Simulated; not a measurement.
# N on a two-dimensional sheet of SnO: a line through a two-coordinate scan, part 2 of 2

How does the energy of N on a two-dimensional sheet of SnO (4 atoms of substrate and one adsorbate in a 1 × 1 cell) vary with height of N5 above the plane of Sn4, at position of N5 along the diagonal of the surface cell, from above Sn4 = 2.03 Å?

DFT PBE+D3(BJ), scalar-relativistic, plane waves, PAW.

## (6) Point (2.03 Å, 2.25 Å)

Input file input.yaml:

```yaml
crystal:
  lattice:
    - [3.8201712201, 0.0, 0.0]
    - [0.0, 3.8201712201, 0.0]
    - [0.0, 0.0, 19.3630353962]
  atoms:
    - { symbol: Sn, position: [0.5, 0.0, 0.2065791813] }
    - { symbol: O, position: [0.0, 0.0, 0.267598421] }
    - { symbol: O, position: [0.5, 0.5, 0.267598421] }
    - { symbol: Sn, position: [0.0, 0.5, 0.3286176607] }
    - { symbol: "N", position: [0.375, 0.875, 0.4448184502], spin: 3.0 }
basis:
  ecutwfc: 420
kpoints:
  mp_grid: { grid: [7, 7, 1] }
hamiltonian:
  xc: pbe
  pseudopotentials: { kind: paw, paw: { folder: soft_1 } }
  dispersion: d3bj
scf:
  occupations: { method: gaussian, width: 0.05 }
output:
  forces: true
  eigenvalues: true
  populations: true
magnetization:
  spin_polarized: true
efield:
  axis: 3
  dipole_correction: true
  ramp_width: 0.04
```

Command:

```console
$ dft run input.yaml --threads 1 --pin off --max-ram 3072MiB --backend cpu --events-out ev --progress --plain --runs-dir out
```

The program printed (excerpt; [...] marks lines left out):

```text
[...]
this state was not tested for a lower state beside it, because the mixer in use, unlike msr1, does not test its closes by its own steps (another_mixer; see scf.mixing.algorithm and scf.lower_state_search)
SCF converged after 14 iterations
Magnetization: 3.0000 μB (24.0000 up, 21.0000 down)
Absolute magnetization: 3.0144 μB (∫|ρ↑−ρ↓|, with the PAW one-centre terms)
Spin contamination: 0.0055 ħ² per cell (⟨S²⟩ above its minimum at these occupations)
Per-site moments (μB) at R_I (Å): [(0.0016152963555064364, 0.9264653677981648), (0.04497585393269104, 0.9264653677981648), (0.04497585393269101, 0.9264653677981648), (0.04903498953769066, 0.9264653677981648), (2.577733273925721, 1.2489271443013747)]
Free energy (F): -13563.014071 eV
[...]
E sigma→0 (E₀):  -13563.014071 eV
Fermi energy:    -1.147005 eV
Dipole field:    D = -0.051371 V/Å  (p = -0.080222 e·Å, saw-weighted, corrected)
Work function:   Φ+ = 5.6141 eV   Φ− = 4.6194 eV
Levels:          The Fermi level and band energies are counted from a zero that moves with the ramp; work functions are not
[...]
--- Forces (eV/Å), atoms counted from 1 ---
  atom   1  Sn    -0.00177063    -0.00177063     0.07641275
  atom   2  O      0.00437415    -0.04761158    -0.03063762
  atom   3  O     -0.04761158     0.00437415    -0.03063762
  atom   4  Sn     0.05980775     0.05980775     0.19575014
  atom   5  N     -0.01479095    -0.01479095    -0.21090483
[...]
--- Band table (eV; the first three rows and the last of 32) ---
[...]
--- Löwdin populations: 5 sites ---
  site symbol       q [e]    m [muB]
     0     Sn     13.1654     0.0077
     1      O      6.7640     0.0457
     2      O      6.7640     0.0457
     3     Sn     13.0817     0.1067
     4      N      5.0950     2.7921
  spilling = 0.002885 (of n_electrons = 45.000000)
```

Run time: 13 s. Hardware: 1 thread of AMD EPYC 9R45 (Zen 5), shared host; peak memory 0.58 GiB.

From the log: gap on the mesh 0.87 eV; ionisation potential 6.05 eV (top face), 5.05 eV (bottom face); electron affinity 5.18 eV (top face), 4.19 eV (bottom face); dipole along +c -0.080 e·Å per cell.

## (7) Variant: xc_grid 3, xc pbesol, chi_scale 0.1, ecutwfc left out

input.yaml, as its differences from that of step 6:

```diff
@@ -12,3 +12,3 @@
 basis:
-  ecutwfc: 420
+  xc_grid: 3
 kpoints:
@@ -16,3 +16,3 @@
 hamiltonian:
-  xc: pbe
+  xc: pbesol
   pseudopotentials: { kind: paw, paw: { folder: soft_1 } }
@@ -21,2 +21,3 @@
   occupations: { method: gaussian, width: 0.05 }
+  initial_density: { chi_scale: 0.1 }
 output:
@@ -24,3 +25,2 @@
   eigenvalues: true
-  populations: true
 magnetization:
```

Command:

```console
$ dft run input.yaml --threads 1 --pin off --max-ram 3072MiB --backend cpu --events-out ev --progress --plain --runs-dir out
```

The program printed (excerpt; [...] marks lines left out):

```text
Warning: <dir> the record states the generating functional pbe (its physics header spells it `PBE`), which answers neither for hamiltonian.xc's functional nor for the pbesol family's — results may be inconsistent (PPs are generated against a specific XC)
[...]
Warning: RAYON_NUM_THREADS=1 ignored (pool sized by the plan → 1); use --threads N
[...]
[... 4 set-up lines as earlier in the session ...]
Functional definition: PBEsol
[...]
Crystal: 5 atoms, lattice volume = 282.578 Å³
Basis set: ecut = 420 eV, 5545 PW (Γ), exchange–correlation on 81×81×405 points (27 copies of the dense FFT grid, shifted against one another)
Bands: 29, of which v1, the nominal top of the filled ones, is band 23 counted from 1 (22 counted from 0)
[... 1 set-up line as earlier in the session ...]
k-points: 16 of 49 (time reversal used)
[...]
SCF converged after 15 iterations
Magnetization: 3.0000 μB (24.0000 up, 21.0000 down)
Absolute magnetization: 3.0122 μB (∫|ρ↑−ρ↓|, with the PAW one-centre terms)
Spin contamination: 0.0055 ħ² per cell (⟨S²⟩ above its minimum at these occupations)
Per-site moments (μB) at R_I (Å): [(0.001529978516766661, 0.9264653677981648), (0.04376522464314645, 0.9264653677981648), (0.04376522464314621, 0.9264653677981648), (0.047388869686027325, 0.9264653677981648), (2.5818731006052227, 1.2489271443013747)]
Free energy (F): -13395.039278 eV
[...]
E sigma→0 (E₀):  -13395.039278 eV
Fermi energy:    -1.184693 eV
Dipole field:    D = -0.047490 V/Å  (p = -0.074162 e·Å, saw-weighted, corrected)
Work function:   Φ+ = 5.5833 eV   Φ− = 4.6638 eV
Levels:          The Fermi level and band energies are counted from a zero that moves with the ramp; work functions are not
[...]
--- Forces (eV/Å), atoms counted from 1 ---
  atom   1  Sn    -0.00205175    -0.00205175     0.49727076
  atom   2  O      0.00520370    -0.04608566    -0.02670209
  atom   3  O     -0.04608566     0.00520370    -0.02670209
  atom   4  Sn     0.07582973     0.07582973    -0.16892698
  atom   5  N     -0.03292781    -0.03292781    -0.27491728
[...]
--- Band table (eV; the first three rows and the last of 32) ---
[...]
```

It took 15 s on 1 thread of AMD EPYC 9R45 (Zen 5), shared host; peak memory 0.65 GiB.

```tsv
run	ending	energy change	gap (eV)	abs. moment (μB)	force (eV/Å)	cycles	time
step 6	converged	-	0.87	3.01	0.21	14	13 s
variant	converged	not comparable	0.90	3.01	0.50	15	15 s
```

Total energies don't compare across a change of functional; the gap on the mesh goes from 0.87 to 0.90 eV and the largest force goes from 0.21 to 0.50 eV/Å. The numerical grids changed too.

## (8) Point (2.03 Å, 2.65 Å)

input.yaml, as its differences from that of step 6:

```diff
@@ -10,3 +10,3 @@
     - { symbol: Sn, position: [0.0, 0.5, 0.3286176607] }
-    - { symbol: "N", position: [0.375, 0.875, 0.4448184502], spin: 3.0 }
+    - { symbol: "N", position: [0.375, 0.875, 0.4654763683], spin: 3.0 }
 basis:
```

Command:

```console
$ dft run input.yaml --threads 1 --pin off --max-ram 3072MiB --backend cpu --events-out ev --progress --plain --runs-dir out
```

The program printed:

```text
[... 47 lines left out ...]
SCF 1 converged in 14 iterations: F = -13562.935659 eV  dr2 = 8.83e-9
SCF converged after 14 iterations
Magnetization: 3.0000 μB (24.0000 up, 21.0000 down)
Absolute magnetization: 3.0117 μB (∫|ρ↑−ρ↓|, with the PAW one-centre terms)
Spin contamination: 0.0041 ħ² per cell (⟨S²⟩ above its minimum at these occupations)
Per-site moments (μB) at R_I (Å): [(0.0009349785751676744, 0.9264653677981648), (0.02786024321294213, 0.9264653677981648), (0.027860243212942046, 0.9264653677981648), (0.029837203830818806, 0.9264653677981648), (2.728211617963308, 1.3759815628258363)]
Free energy (F): -13562.935659 eV
Harris-Foulkes:  -13562.935659 eV  (|F-HF|=1.86e-9)
Internal energy: -13562.935659 eV  (E = F + TS)
E sigma→0 (E₀):  -13562.935659 eV
Fermi energy:    -1.059729 eV
Dipole field:    D = -0.044784 V/Å  (p = -0.069936 e·Å, saw-weighted, corrected)
Work function:   Φ+ = 5.4578 eV   Φ− = 4.5907 eV
Levels:          The Fermi level and band energies are counted from a zero that moves with the ramp; work functions are not
--- Per-component energies (eV) ---
  E_band       = -638.119433
  E_kinetic    = 787.310605
  E_local      = -24845.565352  (includes V_loc(G=0)·N_el)
  E_nonlocal   = 433.799606
  E_hartree    = 12075.523699
  E_xc         = -449.481528
  E_vxc        = -411.402013  (∫ρ·V_xc dr)
  E_paw        = -9190.449093  (= ΣΔE_a)
  E_vpaw       = -751.505658  (= ΣTr[D̂ρ^β])
  E_aug_tail   = 0.002844  (compensation charges beyond the density's cutoff)
  E_efield     = 0.001566  (sawtooth field / dipole correction)
  E_vefield    = -1.809171  (∫n·V_field dr)
  E_ewald      = 7626.563976
  E_disp       = -0.641980  (pairwise vdW)
  E_smearing   = -0.000000  (= −TS)
  E_closure    = -0.000000  (closes the sum)
  Σ components = -13562.935659   (vs F -13562.935659, Δ=0.00e0)
--- Forces (eV/Å), atoms counted from 1 ---
  atom   1  Sn    -0.00062880    -0.00062880     0.04799220
  atom   2  O      0.00156207    -0.01800190    -0.01895229
  atom   3  O     -0.01800190     0.00156207    -0.01895229
  atom   4  Sn     0.02813937     0.02813937     0.16760733
  atom   5  N     -0.01105195    -0.01105195    -0.17772013
  max |Σ_I F_I| component: 2.52e-5 eV/Å
--- Band table (eV; the first three rows and the last of 32) ---
  k-point 0 ↑: bands = ["-22.4356", "-22.0744", "-22.0338", "-22.0333", "-22.0226", "-21.9884", "-21.9877", "-21.9588", "-21.9519", "-21.9510", "-20.5138", "-18.0199", "-15.5857", "-8.7435", "-6.5056", "-6.5052", "-5.6367", "-3.9717", "-3.9438", "-3.7340", "-3.7165", "-3.5257", "-3.5222", "-1.7029", "1.3227", "1.7580", "3.4880", "3.7970", "3.8277"]
  k-point 1 ↑: bands = ["-22.4264", "-22.0749", "-22.0362", "-22.0331", "-22.0264", "-22.0173", "-21.9857", "-21.9817", "-21.9519", "-21.9440", "-20.3516", "-18.1150", "-15.5723", "-8.6953", "-6.5011", "-6.3789", "-5.8712", "-4.2373", "-4.0215", "-3.8533", "-3.7281", "-3.6933", "-3.3435", "-1.6738", "1.7397", "2.1936", "3.0630", "3.7568", "3.9888"]
  k-point 2 ↑: bands = ["-22.4007", "-22.1692", "-22.0422", "-22.0346", "-22.0309", "-22.0285", "-21.9792", "-21.9650", "-21.9545", "-21.9400", "-19.9410", "-18.4011", "-15.5419", "-8.5286", "-6.6116", "-6.3412", "-6.0154", "-4.5894", "-4.2005", "-4.1685", "-4.0578", "-3.6984", "-3.0398", "-1.6875", "2.0124", "2.4424", "3.0803", "3.5384", "4.4330"]
  k-point 15 ↓: bands = ["-22.3594", "-22.3457", "-22.0462", "-22.0155", "-22.0141", "-21.9835", "-21.9378", "-21.9343", "-21.9332", "-21.9105", "-18.9259", "-18.7960", "-11.0828", "-9.2336", "-9.0971", "-5.8289", "-5.6009", "-3.1029", "-2.8700", "-2.6214", "-2.4058", "-0.4581", "-0.2761", "-0.0699", "1.4643", "1.7248", "3.6058", "3.7304", "5.1128"]
--- Löwdin populations: 5 sites ---
  site symbol       q [e]    m [muB]
     0     Sn     13.1676     0.0048
     1      O      6.7650     0.0284
     2      O      6.7650     0.0284
     3     Sn     13.1159     0.0565
     4      N      5.0586     2.8809
  spilling = 0.002842 (of n_electrons = 45.000000)
```

It took 13 s on 1 thread of AMD EPYC 9R45 (Zen 5), shared host; peak memory 0.58 GiB.

From the log: gap on the mesh 1.20 eV; ionisation potential 6.06 eV (top face), 5.19 eV (bottom face); electron affinity 4.86 eV (top face), 3.99 eV (bottom face); dipole along +c -0.070 e·Å per cell.

## (9) The run at (2.03 Å, 3.15 Å)

input.yaml, as its differences from that of step 8:

```diff
@@ -10,3 +10,3 @@
     - { symbol: Sn, position: [0.0, 0.5, 0.3286176607] }
-    - { symbol: "N", position: [0.375, 0.875, 0.4654763683], spin: 3.0 }
+    - { symbol: "N", position: [0.375, 0.875, 0.491298766], spin: 3.0 }
 basis:
```

Command:

```console
$ dft run input.yaml --threads 1 --pin off --max-ram 3072MiB --backend cpu --events-out ev --progress --plain --runs-dir out
```

The program printed (excerpt; [...] marks lines left out):

```text
Warning: RAYON_NUM_THREADS=1 ignored (pool sized by the plan → 1); use --threads N
[...]
[... 5 set-up lines as earlier in the session ...]
[...]
Crystal: 5 atoms, lattice volume = 282.578 Å³
Basis set: ecut = 420 eV, 5545 PW (Γ), exchange–correlation on 54×54×270 points (8 copies of the dense FFT grid, shifted against one another)
Bands: 29, of which v1, the nominal top of the filled ones, is band 23 counted from 1 (22 counted from 0)
[... 1 set-up line as earlier in the session ...]
k-points: 16 of 49 (time reversal used)
[...]
Starting moments: Σ|m| = 3 μB on 1 of 5 sites
[...]
Free energy (F): -13562.860071 eV
[...]
E sigma→0 (E₀):  -13562.860071 eV
Fermi energy:    -1.062242 eV
Dipole field:    D = -0.034033 V/Å  (p = -0.053146 e·Å, saw-weighted, corrected)
Work function:   Φ+ = 5.3423 eV   Φ− = 4.6833 eV
Levels:          The Fermi level and band energies are counted from a zero that moves with the ramp; work functions are not
[...]
--- Forces (eV/Å), atoms counted from 1 ---
  atom   1  Sn     0.00000048     0.00000048     0.03073927
  atom   2  O     -0.00004954    -0.00418139    -0.01574402
  atom   3  O     -0.00418139    -0.00004954    -0.01574402
  atom   4  Sn     0.01141296     0.01141296     0.12585610
  atom   5  N     -0.00716799    -0.00716799    -0.12510440
[...]
--- Band table (eV; the first three rows and the last of 32) ---
[...]
--- Löwdin populations: 5 sites ---
  site symbol       q [e]    m [muB]
     0     Sn     13.1690     0.0030
     1      O      6.7658     0.0151
     2      O      6.7658     0.0151
     3     Sn     13.1430     0.0224
     4      N      5.0291     2.9437
  spilling = 0.002830 (of n_electrons = 45.000000)
```

It took 13 s on 1 thread of AMD EPYC 9R45 (Zen 5), shared host; peak memory 0.58 GiB.

This gives gap on the mesh 1.24 eV; ionisation potential 5.96 eV (top face), 5.30 eV (bottom face); electron affinity 4.72 eV (top face), 4.07 eV (bottom face); dipole along +c -0.053 e·Å per cell.

## (10) Point (2.03 Å, 3.85 Å)

input.yaml, as its differences from that of step 9:

```diff
@@ -10,3 +10,3 @@
     - { symbol: Sn, position: [0.0, 0.5, 0.3286176607] }
-    - { symbol: "N", position: [0.375, 0.875, 0.491298766], spin: 3.0 }
+    - { symbol: "N", position: [0.375, 0.875, 0.5274501227], spin: 3.0 }
 basis:
```

Command:

```console
$ dft run input.yaml --threads 1 --pin off --max-ram 3072MiB --backend cpu --events-out ev --progress --plain --runs-dir out
```

The program printed:

```text
[... 45 lines left out ...]
SCF 1 converged in 13 iterations: F = -13562.794692 eV  dr2 = 4.68e-9
this state was not tested for a lower state beside it, because the mixer in use, unlike msr1, does not test its closes by its own steps (another_mixer; see scf.mixing.algorithm and scf.lower_state_search)
SCF converged after 13 iterations
Magnetization: 3.0000 μB (24.0000 up, 21.0000 down)
Absolute magnetization: 3.0062 μB (∫|ρ↑−ρ↓|, with the PAW one-centre terms)
Spin contamination: 0.0028 ħ² per cell (⟨S²⟩ above its minimum at these occupations)
Per-site moments (μB) at R_I (Å): [(0.0002643558255507323, 0.9264653677981648), (0.00559188580209698, 0.9264653677981648), (0.005591885802096995, 0.9264653677981648), (0.004878961904546485, 0.9264653677981648), (2.89461628036941, 1.5758206282912501)]
Free energy (F): -13562.794692 eV
Harris-Foulkes:  -13562.794692 eV  (|F-HF|=5.42e-9)
Internal energy: -13562.794692 eV  (E = F + TS)
E sigma→0 (E₀):  -13562.794692 eV
Fermi energy:    -1.093778 eV
Dipole field:    D = -0.019348 V/Å  (p = -0.030214 e·Å, saw-weighted, corrected)
Work function:   Φ+ = 5.2119 eV   Φ− = 4.8372 eV
Levels:          The Fermi level and band energies are counted from a zero that moves with the ramp; work functions are not
--- Per-component energies (eV) ---
  E_band       = -630.974100
  E_kinetic    = 787.205721
  E_local      = -23252.962356  (includes V_loc(G=0)·N_el)
  E_nonlocal   = 433.933773
  E_hartree    = 11282.434816
  E_xc         = -449.404292
  E_vxc        = -411.273913  (∫ρ·V_xc dr)
  E_paw        = -9190.477498  (= ΣΔE_a)
  E_vpaw       = -751.563378  (= ΣTr[D̂ρ^β])
  E_aug_tail   = 0.002834  (compensation charges beyond the density's cutoff)
  E_efield     = 0.000292  (sawtooth field / dipole correction)
  E_vefield    = -1.188689  (∫n·V_field dr)
  E_ewald      = 6827.068310
  E_disp       = -0.596291  (pairwise vdW)
  E_smearing   = -0.000000  (= −TS)
  E_closure    = 0.000000  (closes the sum)
  Σ components = -13562.794692   (vs F -13562.794692, Δ=0.00e0)
--- Forces (eV/Å), atoms counted from 1 ---
  atom   1  Sn     0.00009993     0.00009993     0.01697159
  atom   2  O     -0.00027148    -0.00019237    -0.01074540
  atom   3  O     -0.00019237    -0.00027148    -0.01074540
  atom   4  Sn     0.00369348     0.00369348     0.07018068
  atom   5  N     -0.00330539    -0.00330539    -0.06567143
  max |Σ_I F_I| component: 2.42e-5 eV/Å
--- Band table (eV; the first three rows and the last of 32) ---
  k-point 0 ↑: bands = ["-22.2250", "-21.8649", "-21.8221", "-21.8221", "-21.8127", "-21.7786", "-21.7763", "-21.7457", "-21.7398", "-21.7398", "-20.2949", "-17.7968", "-15.8259", "-8.5369", "-6.2918", "-6.2918", "-5.3616", "-4.2718", "-3.9642", "-3.9628", "-3.7162", "-3.3071", "-3.3071", "-1.6645", "1.5158", "1.6446", "3.3976", "3.6946", "3.9935"]
  k-point 1 ↑: bands = ["-22.2156", "-21.8651", "-21.8248", "-21.8221", "-21.8166", "-21.8052", "-21.7761", "-21.7696", "-21.7403", "-21.7313", "-20.1327", "-17.8921", "-15.8140", "-8.4874", "-6.2863", "-6.1651", "-5.6217", "-4.2735", "-4.0684", "-3.9552", "-3.9310", "-3.4839", "-3.2498", "-1.6418", "1.9433", "2.0741", "3.1888", "3.6483", "3.9446"]
  k-point 2 ↑: bands = ["-22.1896", "-21.9577", "-21.8311", "-21.8250", "-21.8204", "-21.8176", "-21.7690", "-21.7531", "-21.7430", "-21.7271", "-19.7218", "-18.1789", "-15.7871", "-8.3178", "-6.3880", "-6.1227", "-5.8011", "-4.3483", "-4.2939", "-4.2314", "-3.9580", "-3.9344", "-3.0253", "-1.6497", "2.1670", "2.4695", "3.0195", "3.5944", "4.3016"]
  k-point 15 ↓: bands = ["-22.1579", "-22.1436", "-21.8361", "-21.8231", "-21.8038", "-21.7904", "-21.7345", "-21.7316", "-21.7239", "-21.7118", "-18.7376", "-18.6078", "-11.1389", "-9.0423", "-8.9097", "-5.6446", "-5.4170", "-2.9141", "-2.6821", "-2.4083", "-2.1907", "-0.3497", "-0.3228", "0.0434", "1.4516", "1.7095", "3.5240", "3.6590", "5.2285"]
--- Löwdin populations: 5 sites ---
  site symbol       q [e]    m [muB]
     0     Sn     13.1698     0.0015
     1      O      6.7665     0.0058
     2      O      6.7665     0.0058
     3     Sn     13.1613     0.0049
     4      N      5.0080     2.9811
  spilling = 0.002843 (of n_electrons = 45.000000)
```

It took 11 s on 1 thread of AMD EPYC 9R45 (Zen 5), shared host; peak memory 0.58 GiB.

Read from this run: gap on the mesh 1.07 eV; ionisation potential 5.75 eV (top face), 5.37 eV (bottom face); electron affinity 4.68 eV (top face), 4.30 eV (bottom face); dipole along +c -0.030 e·Å per cell.

## (11) Results

The summary covers parts 1 to 2.

```
height of N5 above the plane of Sn4 (Å)  step  energy (eV)  slope (eV per Å)  band gap on the k-mesh (eV)  magnetic moment (μB per cell)  dipole moment (e·Å)
                                   0.34     3         1.05             −2.97                         0.00                           1.04               −0.053
                                   0.98     4         0.00              0.08                         0.00                           1.05               −0.123
                                   1.61     5         0.49              0.41                         0.00                           2.74               −0.105
                                   2.25     6         0.63              0.21                         0.86                           3.00               −0.080
                                   2.65     8         0.70              0.18                         1.20                           3.00               −0.070
                                   3.15     9         0.78              0.13                         1.24                           3.00               −0.053
                                   3.85    10         0.84              0.07                         1.07                           3.00               −0.030
```

Energies count from the lowest point of the line. Slopes come from the forces (and the stress, where the cell changes), not from differences of energies.

```tsv
run	outcome
step 7, run with xc_grid 3, xc pbesol, chi_scale 0.1, ecutwfc left out (against step 6)	converged; the gap on the mesh goes from 0.87 to 0.90 eV; the largest force goes from 0.21 to 0.50 eV/Å
```

In words: Of the points computed the energy is lowest at 0.98 Å. The highest point computed, at 0.34 Å, lies 1.05 eV above the lowest. The gap on the mesh reads zero on part of the line; semilocal functionals close small gaps early. This is one cut through a surface in two coordinates; it holds the lowest point sampled, which need not be a minimum. Between some neighbouring points the energy changes steeply, from close contacts of the rigid frames or a change of state; the map doesn't tell which. The host is rigid and the atom is kept to this plane, so wells and barriers of the map are not those of diffusion. The gap on the mesh closes on part of the grid.

Spin-orbit coupling is left out, though the cell holds Sn; it can move the gap.
